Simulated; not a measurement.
# CF3 on Ge (111), part 3 of 4

This session takes Ge and sets out to adsorb CF3 from several starts and take the binding apart.

DFT PBE+D3(BJ), scalar-relativistic, plane waves, PAW. The steps go on from the part before.

**4. The lowest end once more, with its density**

File input.yaml:

```yaml
crystal:
  lattice:
    - [8.0601468097, 0.0, 0.0]
    - [-4.0300734049, 6.9802918954, 0.0]
    - [0.0, 0.0, 25.6280632356]
  atoms:
    - { symbol: Ge, position: [0.6666666667, 0.3333333333, 0.3718579868] }
    - { symbol: Ge, position: [0.6666666667, 0.8333333333, 0.3718579868] }
    - { symbol: Ge, position: [0.1666666667, 0.3333333333, 0.3718579868] }
    - { symbol: Ge, position: [0.1666666667, 0.8333333333, 0.3718579868] }
    - { symbol: Ge, position: [0.5, 0.5, 0.4039569902] }
    - { symbol: Ge, position: [0.5, 0.0, 0.4039569902] }
    - { symbol: Ge, position: [0.0, 0.5, 0.4039569902] }
    - { symbol: Ge, position: [0.0, 0.0, 0.4039569902] }
    - { symbol: Ge, position: [-0.0037532733, 0.5037447923, 0.4996360914] }
    - { symbol: Ge, position: [-0.0037447923, -0.0074980656, 0.4996360914] }
    - { symbol: Ge, position: [0.5074980656, 0.5037532733, 0.4996360914] }
    - { symbol: Ge, position: [0.5, 0.0, 0.4994015293] }
    - { symbol: Ge, position: [0.8333333333, 0.6666666667, 0.5398246416], spin: 0.13 }
    - { symbol: Ge, position: [0.8359158766, 0.1679476635, 0.5296762632] }
    - { symbol: Ge, position: [0.3320317869, 0.6640841234, 0.5296762632] }
    - { symbol: Ge, position: [0.3320523365, 0.1679682131, 0.5296762632] }
    - { symbol: H, position: [0.6659093869, 0.3318862666, 0.3111461198] }
    - { symbol: H, position: [0.6659768798, 0.8340906131, 0.3111461198] }
    - { symbol: H, position: [0.1666666667, 0.3333333333, 0.3109574934] }
    - { symbol: H, position: [0.1681137334, 0.8340231202, 0.3111461198] }
    - { symbol: H, position: [0.8333333333, 0.6666666667, 0.6489137657] }
    - { symbol: H, position: [0.8333715675, 0.1665752563, 0.5903304898] }
    - { symbol: H, position: [0.3332036888, 0.6666284325, 0.5903304898] }
    - { symbol: H, position: [0.3334247437, 0.1667963112, 0.5903304898] }
    - { symbol: C, position: [0.8333333333, 0.6666666667, 0.6920118354] }
    - { symbol: F, position: [0.8246609287, 0.8192156682, 0.7103334957] }
    - { symbol: F, position: [0.6807843318, 0.5054452605, 0.7103334957] }
    - { symbol: F, position: [0.9945547395, 0.6753390713, 0.7103334957] }
basis:
  ecutwfc: 420
kpoints:
  mp_grid: { grid: [3, 3, 1] }
hamiltonian:
  xc: pbe
  dispersion: d3bj
scf:
  occupations: { method: gaussian, width: 0.1 }
output:
  forces: true
  eigenvalues: true
  populations: true
  write_density: true
  volumetric_format: npy
magnetization:
  spin_polarized: true
efield:
  axis: 3
  dipole_correction: true
  ramp_width: 0.04
```

On the command line:

```console
> dft run input.yaml --threads 8 --pin off --max-ram 20480MiB --backend cpu --events-out ev --progress --plain --runs-dir out
```

The log of the run:

```text
[... 58 lines left out ...]
SCF 1 converged in 21 iterations: F = -71522.410468 eV  dr2 = 3.49e-10
SCF converged after 21 iterations
Magnetization: 0.5543 μB (128.7772 up, 128.2228 down)
Absolute magnetization: 0.6032 μB (∫|ρ↑−ρ↓|, with the PAW one-centre terms)
Spin contamination: 0.0026 ħ² per cell (⟨S²⟩ above its minimum at these occupations)
Per-site moments (μB) at R_I (Å): [(1.7385760223203257e-5, 0.6418336556359437), (1.7385760223018794e-5, 0.6418336556359437), (0.0028516980058954896, 0.6438141995729566), (1.738576022297674e-5, 0.6418336556359437), (0.013248442840825327, 1.0117092847747424), (-0.00020922016171498651, 1.0089992069633424), (0.013248442840825386, 1.0117092847747424), (0.013248442840825323, 1.0117092847747424), (0.011568871896501123, 1.0117092847747424), (0.011568871896501203, 1.0117092847747424), (0.011568871896501109, 1.0117092847747424), (0.00036847898975327927, 1.0089992069633424), (0.1194163099018705, 1.029914040882048), (-0.00016528644900297516, 0.641252707447359), (-0.00016528644900291078, 0.641252707447359), (-0.0001652864490029992, 0.641252707447359), (0.0023243632635067285, 0.6418336556359437), (0.002324363263506734, 0.6418336556359437), (0.0033769903869463195, 0.6438141995729566), (0.0023243632635067024, 0.6418336556359437), (0.0007251858524085932, 0.45561452293660704), (4.582773880320465e-6, 0.641252707447359), (4.5827738802830755e-6, 0.641252707447359), (4.582773880315568e-6, 0.641252707447359), (0.0032964345841373565, 0.45561452293660704), (0.0008129110143856813, 0.5569736480421981), (0.0008129110143856655, 0.5569736480421986), (0.000812911014385672, 0.5569736480421985)]
Free energy (F): -71522.410468 eV
Harris-Foulkes:  -71522.410468 eV  (|F-HF|=1.46e-11)
Internal energy: -71522.390315 eV  (E = F + TS)
E sigma→0 (E₀):  -71522.400392 eV
Entropy (-TS):   -0.020153 eV (-0.720 meV/atom)
Fermi energy:    -1.517656 eV
Dipole field:    D = -0.045116 V/Å  (p = -0.359505 e·Å, saw-weighted, corrected)
Work function:   Φ+ = 5.8396 eV   Φ− = 4.6833 eV
Levels:          The Fermi level and band energies are counted from a zero that moves with the ramp; work functions are not
--- Per-component energies (eV) ---
  E_band       = -4898.829385
  E_kinetic    = 2586.784757
  E_local      = -248031.777540  (includes V_loc(G=0)·N_el)
  E_nonlocal   = 6957.182112
  E_hartree    = 120150.350604
  E_xc         = -1558.296384
  E_vxc        = -1479.215980  (∫ρ·V_xc dr)
  E_paw        = -33025.648956  (= ΣΔE_a)
  E_vpaw       = -5222.508619  (= ΣTr[D̂ρ^β])
  E_aug_tail   = 0.000504  (compensation charges beyond the density's cutoff)
  E_efield     = 0.008110  (sawtooth field / dipole correction)
  E_vefield    = -9.997575  (∫n·V_field dr)
  E_ewald      = 81402.673578
  E_disp       = -3.667101  (pairwise vdW)
  E_smearing   = -0.020153  (= −TS)
  E_closure    = 0.000000  (closes the sum)
  Σ components = -71522.410468   (vs F -71522.410468, Δ=0.00e0)
--- Forces (eV/Å), atoms counted from 1 ---
  atom   1  Ge    -0.00019303     0.00961092     0.08018562
  atom   2  Ge     0.00841981    -0.00463829     0.08018562
  atom   3  Ge    -0.00000000     0.00000000    -0.01485540
  atom   4  Ge    -0.00822678    -0.00497263     0.08018562
  atom   5  Ge     0.03404453     0.01979028    -0.06371313
  atom   6  Ge     0.00000000    -0.00000000    -0.07088025
  atom   7  Ge    -0.03416115     0.01958829    -0.06371313
  atom   8  Ge     0.00011662    -0.03937857    -0.06371313
  atom   9  Ge     0.00670443    -0.00422963     0.00453046
  atom  10  Ge     0.00031076     0.00792102     0.00453046
  atom  11  Ge    -0.00701518    -0.00369139     0.00453046
  atom  12  Ge    -0.00000000     0.00000000     0.01417510
  atom  13  Ge    -0.00000000    -0.00000000     0.00860701
  atom  14  Ge    -0.00406523    -0.00243013     0.00185548
  atom  15  Ge    -0.00007194     0.00473566     0.00185548
  atom  16  Ge     0.00413717    -0.00230553     0.00185548
  atom  17  H      0.00023308    -0.00037037     0.00212588
  atom  18  H     -0.00043729    -0.00001666     0.00212588
  atom  19  H      0.00000000     0.00000000     0.00204403
  atom  20  H      0.00020421     0.00038703     0.00212588
  atom  21  H      0.00000000     0.00000000     0.01000492
  atom  22  H      0.00037543     0.00019569    -0.00394018
  atom  23  H     -0.00001824    -0.00042297    -0.00394018
  atom  24  H     -0.00035719     0.00022728    -0.00394018
  atom  25  C     -0.00000000    -0.00000000    -0.01726375
  atom  26  F      0.00056499    -0.00077440     0.00168924
  atom  27  F      0.00038816     0.00087650     0.00168924
  atom  28  F     -0.00095315    -0.00010210     0.00168924
  max |Σ_I F_I| component: 3.18e-5 eV/Å
--- Band table (eV; the first three rows and the last of 6) ---
  k-point 0 ↑: bands = ["-29.1651", "-26.9617", "-26.9617", "-25.8421", "-25.8389", "-25.8389", "-25.8225", "-25.8225", "-25.8198", "-25.8123", "-25.8123", "-25.7869", "-25.7866", "-25.7866", "-25.7656", "-25.7582", "-25.7582", "-25.7482", "-25.7482", "-25.7468", "-25.7468", "-25.7459", "-25.7426", "-25.7126", "-25.7126", "-25.7034", "-25.6989", "-25.6949", "-25.6946", "-25.6946", "-25.6834", "-25.6834", "-25.6611", "-25.6611", "-25.6608", "-25.6456", "-25.6439", "-25.6439", "-25.6362", "-25.6352", "-25.6352", "-25.6286", "-25.6286", "-25.6141", "-25.6118", "-25.6118", "-25.5927", "-25.5905", "-25.5905", "-25.5890", "-25.5823", "-25.5823", "-25.5783", "-25.5783", "-25.5716", "-25.5551", "-25.5551", "-25.5543", "-25.5543", "-25.5448", "-25.5437", "-25.5340", "-25.5340", "-25.5236", "-25.5214", "-25.5214", "-25.5212", "-25.5082", "-25.5082", "-25.5082", "-25.4937", "-25.4937", "-25.4629", "-25.4629", "-25.4614", "-25.4535", "-25.4535", "-25.4369", "-25.3598", "-25.3519", "-25.3519", "-25.3211", "-25.3211", "-13.9608", "-13.2499", "-12.2687", "-11.3443", "-11.3443", "-11.3050", "-10.9420", "-10.7205", "-10.7205", "-10.6377", "-10.6377", "-10.4476", "-9.5146", "-9.5146", "-9.2999", "-8.4777", "-8.4777", "-8.4073", "-8.0886", "-7.3421", "-7.3421", "-6.4549", "-6.4549", "-6.1576", "-5.8652", "-5.6145", "-5.4433", "-5.4433", "-5.2166", "-4.8734", "-4.8734", "-4.0894", "-3.6468", "-3.5948", "-3.5948", "-3.5735", "-3.5735", "-3.2630", "-2.7898", "-2.7245", "-2.7245", "-2.0443", "-2.0367", "-2.0367", "-1.3030", "-1.3030", "-0.6102", "-0.3296", "0.0873", "0.0873", "0.1460", "0.1460", "0.1783", "0.4270", "0.9898", "0.9898", "1.2564", "1.9752", "2.0979", "2.0979", "2.6508", "2.6508", "2.7166", "2.7370", "2.7370", "2.9701", "3.3646", "3.5804", "3.5804", "3.7676", "3.7676", "3.8013", "3.8278", "3.8861"]
  k-point 1 ↑: bands = ["-29.1651", "-26.9617", "-26.9617", "-25.8523", "-25.8507", "-25.8372", "-25.8285", "-25.8267", "-25.8225", "-25.8132", "-25.8098", "-25.7832", "-25.7823", "-25.7792", "-25.7716", "-25.7622", "-25.7608", "-25.7464", "-25.7408", "-25.7366", "-25.7338", "-25.7290", "-25.7285", "-25.7144", "-25.7124", "-25.7083", "-25.6986", "-25.6946", "-25.6929", "-25.6913", "-25.6804", "-25.6790", "-25.6710", "-25.6604", "-25.6596", "-25.6532", "-25.6507", "-25.6451", "-25.6409", "-25.6314", "-25.6286", "-25.6284", "-25.6265", "-25.6146", "-25.6138", "-25.6071", "-25.6000", "-25.5987", "-25.5966", "-25.5917", "-25.5897", "-25.5875", "-25.5785", "-25.5773", "-25.5666", "-25.5584", "-25.5567", "-25.5544", "-25.5477", "-25.5465", "-25.5409", "-25.5359", "-25.5357", "-25.5250", "-25.5235", "-25.5185", "-25.5176", "-25.5167", "-25.5069", "-25.5045", "-25.5013", "-25.4937", "-25.4607", "-25.4582", "-25.4574", "-25.4552", "-25.4545", "-25.4374", "-25.3593", "-25.3513", "-25.3504", "-25.3204", "-25.3193", "-13.9607", "-12.9606", "-12.1458", "-11.9791", "-11.4458", "-11.4150", "-11.1852", "-10.9373", "-10.7204", "-10.7203", "-10.6074", "-10.4732", "-9.4400", "-9.3242", "-8.7210", "-8.2016", "-8.1907", "-8.0480", "-7.3423", "-7.3422", "-7.2996", "-6.4568", "-6.4553", "-6.2575", "-5.8648", "-5.6102", "-5.4231", "-5.3974", "-5.1998", "-4.7512", "-4.6797", "-4.4700", "-4.4367", "-4.2053", "-3.9568", "-3.8095", "-3.6575", "-3.3614", "-3.3612", "-3.3283", "-3.3156", "-3.0812", "-2.5909", "-2.4653", "-1.8351", "-1.7707", "0.2398", "0.3895", "0.6774", "0.7864", "1.1574", "1.2692", "1.4576", "1.5046", "1.6823", "1.8940", "1.9090", "2.0707", "2.4914", "2.5802", "2.6151", "2.8014", "2.8107", "2.8680", "3.2085", "3.2817", "3.3248", "3.5361", "3.5979", "3.6290", "3.7629", "3.8727", "3.9906", "4.1530"]
  k-point 2 ↑: bands = ["-29.1651", "-26.9617", "-26.9617", "-25.8604", "-25.8425", "-25.8423", "-25.8386", "-25.8234", "-25.8225", "-25.8169", "-25.8081", "-25.7819", "-25.7799", "-25.7769", "-25.7739", "-25.7639", "-25.7621", "-25.7478", "-25.7357", "-25.7299", "-25.7270", "-25.7261", "-25.7189", "-25.7116", "-25.7065", "-25.7039", "-25.7023", "-25.6927", "-25.6885", "-25.6855", "-25.6849", "-25.6821", "-25.6770", "-25.6737", "-25.6619", "-25.6604", "-25.6522", "-25.6453", "-25.6366", "-25.6313", "-25.6284", "-25.6268", "-25.6245", "-25.6120", "-25.6105", "-25.6093", "-25.6057", "-25.6009", "-25.5990", "-25.5895", "-25.5862", "-25.5839", "-25.5823", "-25.5777", "-25.5701", "-25.5665", "-25.5586", "-25.5516", "-25.5497", "-25.5414", "-25.5408", "-25.5377", "-25.5336", "-25.5290", "-25.5274", "-25.5179", "-25.5177", "-25.5168", "-25.5045", "-25.5035", "-25.5026", "-25.4935", "-25.4609", "-25.4574", "-25.4572", "-25.4570", "-25.4482", "-25.4402", "-25.3590", "-25.3509", "-25.3498", "-25.3201", "-25.3184", "-13.9606", "-12.4316", "-12.4127", "-12.3580", "-11.4703", "-11.4689", "-11.3498", "-10.9323", "-10.7204", "-10.7202", "-10.6937", "-10.1766", "-9.8896", "-8.6780", "-8.5283", "-8.5074", "-8.3228", "-7.3424", "-7.3423", "-6.9476", "-6.9227", "-6.6533", "-6.4560", "-6.4559", "-5.8646", "-5.6031", "-5.3361", "-5.2755", "-5.0888", "-5.0716", "-4.9568", "-4.4855", "-4.4721", "-4.4506", "-4.4335", "-3.6729", "-3.6142", "-3.4912", "-3.4666", "-3.4658", "-3.3525", "-3.3403", "-3.0889", "-2.8421", "-2.7879", "-1.7087", "1.3838", "1.5078", "1.6706", "1.6860", "1.7115", "1.7293", "1.7691", "1.7785", "1.8398", "1.8548", "1.8589", "2.1178", "2.1209", "2.1490", "2.2219", "3.0616", "3.0621", "3.2213", "3.3020", "3.3719", "3.4017", "3.7461", "3.8467", "3.8998", "3.9449", "4.0061", "4.0895", "4.1139"]
  k-point 2 ↓: bands = ["-29.1624", "-26.9596", "-26.9596", "-25.8593", "-25.8420", "-25.8415", "-25.8359", "-25.8215", "-25.8215", "-25.8135", "-25.8046", "-25.7802", "-25.7781", "-25.7732", "-25.7711", "-25.7638", "-25.7601", "-25.7469", "-25.7344", "-25.7291", "-25.7250", "-25.7245", "-25.7169", "-25.7104", "-25.7052", "-25.7019", "-25.7010", "-25.6911", "-25.6863", "-25.6836", "-25.6823", "-25.6803", "-25.6755", "-25.6722", "-25.6614", "-25.6590", "-25.6514", "-25.6437", "-25.6355", "-25.6284", "-25.6268", "-25.6237", "-25.6208", "-25.6110", "-25.6096", "-25.6073", "-25.6035", "-25.6005", "-25.5982", "-25.5871", "-25.5845", "-25.5825", "-25.5803", "-25.5752", "-25.5673", "-25.5639", "-25.5570", "-25.5484", "-25.5473", "-25.5392", "-25.5391", "-25.5365", "-25.5327", "-25.5268", "-25.5255", "-25.5166", "-25.5165", "-25.5141", "-25.5034", "-25.5014", "-25.4987", "-25.4930", "-25.4592", "-25.4562", "-25.4559", "-25.4552", "-25.4477", "-25.4387", "-25.3254", "-25.3252", "-25.3143", "-25.3020", "-25.3001", "-13.9484", "-12.4278", "-12.3914", "-12.3270", "-11.4689", "-11.4555", "-11.3022", "-10.9189", "-10.7168", "-10.7166", "-10.6711", "-10.1670", "-9.8407", "-8.6628", "-8.5228", "-8.4833", "-8.2578", "-7.3406", "-7.3405", "-6.9417", "-6.9052", "-6.5847", "-6.4544", "-6.4543", "-5.8638", "-5.5860", "-5.3230", "-5.2670", "-5.0821", "-5.0536", "-4.9334", "-4.4805", "-4.4487", "-4.4423", "-4.4308", "-3.6191", "-3.5800", "-3.4776", "-3.4516", "-3.4449", "-3.3386", "-3.3047", "-3.0683", "-2.8234", "-2.7579", "-1.3811", "1.4565", "1.5568", "1.6732", "1.6959", "1.7231", "1.7384", "1.7792", "1.7890", "1.8573", "1.8694", "1.8696", "2.1258", "2.1560", "2.1723", "2.3115", "3.0651", "3.0844", "3.2506", "3.3229", "3.3832", "3.4183", "3.7719", "3.8532", "3.9340", "3.9589", "4.0230", "4.0998", "4.1430"]
--- Löwdin populations: 28 sites ---
  site symbol       q [e]    m [muB]
     0     Ge     13.8999    -0.0016
     1     Ge     13.8999    -0.0016
     2     Ge     13.9091     0.0371
     3     Ge     13.8999    -0.0016
     4     Ge     13.9832     0.0299
     5     Ge     13.9886    -0.0007
     6     Ge     13.9832     0.0299
     7     Ge     13.9832     0.0299
     8     Ge     13.9855     0.0147
     9     Ge     13.9855     0.0147
    10     Ge     13.9855     0.0147
    11     Ge     13.9821     0.0009
    12     Ge     14.0464     0.3601
    13     Ge     13.8984    -0.0020
    14     Ge     13.8984    -0.0020
    15     Ge     13.8984    -0.0020
    16      H      1.0268     0.0040
    17      H      1.0268     0.0040
    18      H      1.0317     0.0053
    19      H      1.0268     0.0040
    20      H      0.8262     0.0001
    21      H      1.0156     0.0003
    22      H      1.0156     0.0003
    23      H      1.0156     0.0003
    24      C      3.2247     0.0085
    25      F      7.2359     0.0010
    26      F      7.2359     0.0010
    27      F      7.2359     0.0010
  spilling = 0.003329 (of n_electrons = 257.000000)
```

It took 16 s on 8 threads of AMD EPYC 9R45 (Zen 5), shared host; peak memory 5.4 GiB.

This gives work function 5.84 eV (top face), 4.68 eV (bottom face); dipole along +c -0.360 e·Å per cell.

Site by site:

| atom | moment in the atom's sphere (μB) | Löwdin electrons |
| --- | --- | --- |
| Ge1 | 0.00 | 13.90 |
| Ge2 | 0.00 | 13.90 |
| Ge3 | 0.00 | 13.91 |
| Ge4 | 0.00 | 13.90 |
| Ge5 | 0.01 | 13.98 |
| Ge6 | 0.00 | 13.99 |
| Ge7 | 0.01 | 13.98 |
| Ge8 | 0.01 | 13.98 |
| Ge9 | 0.01 | 13.99 |
| Ge10 | 0.01 | 13.99 |
| Ge11 | 0.01 | 13.99 |
| Ge12 | 0.00 | 13.98 |
| Ge13 | 0.12 | 14.05 |
| Ge14 | 0.00 | 13.90 |
| Ge15 | 0.00 | 13.90 |
| Ge16 | 0.00 | 13.90 |
| H17 | 0.00 | 1.03 |
| H18 | 0.00 | 1.03 |
| H19 | 0.00 | 1.03 |
| H20 | 0.00 | 1.03 |
| H21 | 0.00 | 0.83 |
| H22 | 0.00 | 1.02 |
| H23 | 0.00 | 1.02 |
| H24 | 0.00 | 1.02 |
| C25 | 0.00 | 3.22 |
| F26 | 0.00 | 7.24 |
| F27 | 0.00 | 7.24 |
| F28 | 0.00 | 7.24 |

The Löwdin counts miss 0.86 of the 257 electrons, which the atomic orbitals do not span, so they are no charges.

Density in a lattice plane of the grid's cell (edges 8.06 and 25.63 Å, at 0.664 of the third edge), which holds Ge and H and C and F. It is the smooth density of the valence electrons, not physical close to the nuclei.

Values in e/Å³, 12 rows by 6 columns:
```
 0.00  0.00  0.00  0.00  0.00  0.00
 0.00  0.00  0.00  0.00  0.00  0.00
 0.20  0.00  0.00  0.00  0.02  0.03
 0.12  0.00 -0.02  0.00  0.03  1.96
 0.04  0.04  1.41  0.03  0.04  0.28
 0.23  0.25  0.95  0.26  0.23  0.32
 0.17  0.16  0.03  0.17  0.16  0.01
 0.05  0.05  0.00  0.06  0.05  0.02
 0.00  0.00  0.00  0.00  0.00  0.00
 0.00  0.00  0.00  0.00  0.00  0.00
 0.00  0.00  0.00  0.00  0.00  0.00
 0.00  0.00  0.01  0.00  0.00 -0.01
```
Columns run along the first of these edges and rows up along the second, over one cell in 6 and 12 even steps from the bottom left corner. Atoms in the plane (fractional): Ge at (0.83, 0.54), Ge at (0.33, 0.53), H at (0.83, 0.65), H at (0.33, 0.59), C at (0.83, 0.69), F at (0.99, 0.71).

Spin density (up less down) in a lattice plane of the grid's cell (edges 8.06 and 25.63 Å, at 0.664 of the third edge), which holds Ge and H and C and F.

Values in e/Å³, 12 rows by 6 columns:
```
0.00 0.00 0.00 0.00 0.00 0.00
0.00 0.00 0.00 0.00 0.00 0.00
0.00 0.00 0.00 0.00 0.00 0.00
0.00 0.00 0.00 0.00 0.00 0.01
0.01 0.00 0.00 0.00 0.01 0.07
0.01 0.00 0.00 0.00 0.01 0.03
0.00 0.00 0.00 0.00 0.00 0.00
0.00 0.00 0.00 0.00 0.00 0.00
0.00 0.00 0.00 0.00 0.00 0.00
0.00 0.00 0.00 0.00 0.00 0.00
0.00 0.00 0.00 0.00 0.00 0.00
0.00 0.00 0.00 0.00 0.00 0.00
```
Columns run along the first of these edges and rows up along the second, over one cell in 6 and 12 even steps from the bottom left corner. Atoms in the plane (fractional): Ge at (0.83, 0.54), Ge at (0.33, 0.53), H at (0.83, 0.65), H at (0.33, 0.59), C at (0.83, 0.69), F at (0.99, 0.71).

(Continued in part 4 of 4.)
